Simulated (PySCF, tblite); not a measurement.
**C₇H₄FNO: geometry, infrared bands, NMR shifts, spin-spin couplings and electronic excitations**

What infrared bands, NMR shifts, spin-spin couplings and electronic excitations should C₇H₄FNO (`O=C=Nc1cccc(F)c1`) show?

The runs use tblite 0.8.0 and PySCF 2.14.0, with density-fitted response routines of our own; the level of theory stands in each step. All values are computed, except where a source is named. Atoms are numbered from 0 throughout.

## 1. The molecule as given

14 atoms, charge 0, multiplicity 1; geometry from: force field or distance geometry start.

Bonds of the start (Å): O0–C1 1.26, C1–N2 1.26, N2–C3 1.44, C3–C4 1.38, C4–C5 1.38, C5–C6 1.38, C6–C7 1.39, C7–F8 1.37, C7–C9 1.37, C9–C3 1.39, C4–H10 1.08, C5–H11 1.09, C6–H12 1.09, C9–H13 1.10.

## 2. Optimising the geometry with GFN2-xTB

The job: settings as JSON, then the geometry in Å.

```
{"job": {"kind": "relax", "xc": "GFN2-xTB", "basis": "xTB"}, "charge": 0, "multiplicity": 1}
O      3.879900    -0.066100     0.787100
C      2.928700    -0.512100     0.094200
N      1.974500    -0.964000    -0.596500
C      0.642300    -0.483900    -0.322200
C      0.431600     0.865800    -0.549800
C     -0.807700     1.431000    -0.320700
C     -1.810000     0.619100     0.160300
C     -1.577700    -0.730500     0.405300
F     -2.623100    -1.479000     0.878200
C     -0.357600    -1.315800     0.171300
H      1.244000     1.470200    -0.936100
H     -0.978300     2.487300    -0.503800
H     -2.788200     1.055800     0.363600
H     -0.159100    -2.378500     0.347100
```

On the command line:

```bash
$ OMP_NUM_THREADS=1 python probes_run.py task.json out
```

This one command runs all jobs of the session in turn.

**Question.** This job is followed by: GFN2-xTB harmonic vibrations, gas phase; PBE0-D3(BJ)/def2-SVP geometry optimisation, gas phase; GIAO PBE0/pcSseg-1 NMR shielding, non-relativistic, gas phase; B3LYP/pcJ-1 indirect spin-spin coupling, non-relativistic, gas phase; TDDFT B3LYP/def2-SVPD, vertical, gas phase, core orbitals frozen in the response; GIAO HF/pcSseg-1 NMR shielding, non-relativistic, gas phase. What will the session give for the following? strongest single infrared mode (GFN2-xTB); zero-point energy (GFN2-xTB); point group; rotational constants (main isotopes); ¹³C shifts against TMS (PBE0/pcSseg-1); ¹H shifts against TMS (PBE0/pcSseg-1); ¹⁷O shifts against H2O (PBE0/pcSseg-1); ¹⁵N shifts against NH3 (PBE0/pcSseg-1); ¹⁹F shifts against CFCl3 (PBE0/pcSseg-1); surface potential, 1st and 99th percentile; largest coupling of the table (B3LYP/pcJ-1); lowest singlet (B3LYP/def2-SVPD); brightest single state of those computed; lowest triplet; vertical ionisation energy (ΔSCF); vertical electron affinity (ΔSCF); range of the shift of N2.

**Answer**, as computed:

| quantity | value |
| --- | --- |
| strongest single infrared mode (GFN2-xTB) | 2500 cm⁻¹, 2177 km/mol |
| zero-point energy (GFN2-xTB) | 58.3 kcal/mol |
| point group | Cs |
| rotational constants (main isotopes) | 3.62, 0.71, 0.60 GHz |
| ¹³C shifts against TMS (PBE0/pcSseg-1) | 171.2, 140.1, 136.2, 128.0, 127.8, 117.3, 117.0 ppm |
| ¹H shifts against TMS (PBE0/pcSseg-1) | 7.39, 6.96, 6.95, 6.86 ppm |
| ¹⁷O shifts against H2O (PBE0/pcSseg-1) | 172.6 ppm |
| ¹⁵N shifts against NH3 (PBE0/pcSseg-1) | 68.0 ppm |
| ¹⁹F shifts against CFCl3 (PBE0/pcSseg-1) | -108.0 ppm |
| measured, and computed on the same scale | F8 δ -111.7, -108.0 ppm |
| surface potential, 1st and 99th percentile | -0.95 V and 1.33 V |
| largest coupling of the table (B3LYP/pcJ-1) | ¹J(C,F) C7–F8, -316.5 Hz |
| lowest singlet (B3LYP/def2-SVPD) | 5.01 eV (248 nm), f = 0.011 |
| brightest single state of those computed | state 7, 6.53 eV, f = 0.509 |
| lowest triplet | 3.79 eV |
| vertical ionisation energy (ΔSCF) | 8.96 eV |
| vertical electron affinity (ΔSCF) | -0.54 eV (unbound: the value hangs on the basis) |
| range of the shift of N2 | 46.4 to 68.0 ppm |

Over 74 steps the energy fell by 1.098 eV; of the close pairs, O0–C1 changed most, 1.258 to 1.156 Å (GFN2-xTB). All 36 modes are real, so the xTB geometry is a minimum. The strongest single mode, at 2500 cm⁻¹, moves mainly C1. Unscaled tight-binding wavenumbers are off by several per cent, some by more. Its intensities can rank the bands wrongly. Over 8 steps the energy fell by 0.061 eV; of the close pairs, C7–F8 changed most, 1.347 to 1.330 Å (PBE0/def2-SVP). No frequency check was run at this level, so the end point may be a saddle. At PBE0/pcSseg-1: The largest span, 303 ppm, is at C1, where the paramagnetic term is -206 ppm. Vibration, temperature and solvent are missing from the calculation, and it holds one conformer, so part of the miss against the measured shifts is not the functional's. NICS(1)zz of -26 ppm above the planar ring from C3 marks a diatropic (aromatic) ring current. By nearest atom (PBE0/pcSseg-1), the HOMO sits on C6 21 %; C3, C4 about 15 % each and the LUMO on C3 22 %; C6 18 %. Couplings across rotatable bonds belong to this one conformer; where others are populated, the observed values are averages. ΔSCF puts the ionisation energy at 8.96 eV, 1.95 eV above −ε(HOMO). In ppm, N2 moves most: its shift spreads over 21.6 ppm, from 46.4 (HF/pcSseg-1) to 68.0 (PBE0/pcSseg-1).

**Sources of the measured values.**

From G. Saielli, R. Bini, A. Bagno, Computational 19F NMR. 2. Organic compounds, RSC Adv. 2014, ESI (exp. from Berger-Braun-Kalinowski 1994 and Everett 1995): ¹⁹F shift of F8 against CFCl3 (phase not stated) -111.7 ppm.

Wall time of the runs with 14 atoms in the input: HF/pcSseg-1 NMR shielding in PySCF, 15 s; PBE0/pcSseg-1 NMR shielding in PySCF, 35 s; B3LYP/pcJ-1 indirect spin-spin coupling in PySCF, 65 s; PBE0-D3(BJ)/def2-SVP geometry optimisation in PySCF, 1.7 min; TDDFT B3LYP/def2-SVPD in PySCF, 3.7 min. They ran on one thread of Arm Neoverse V1. The times give a sense of scale, and aren't a controlled comparison. The hosts were shared with other jobs, which can slow a run.
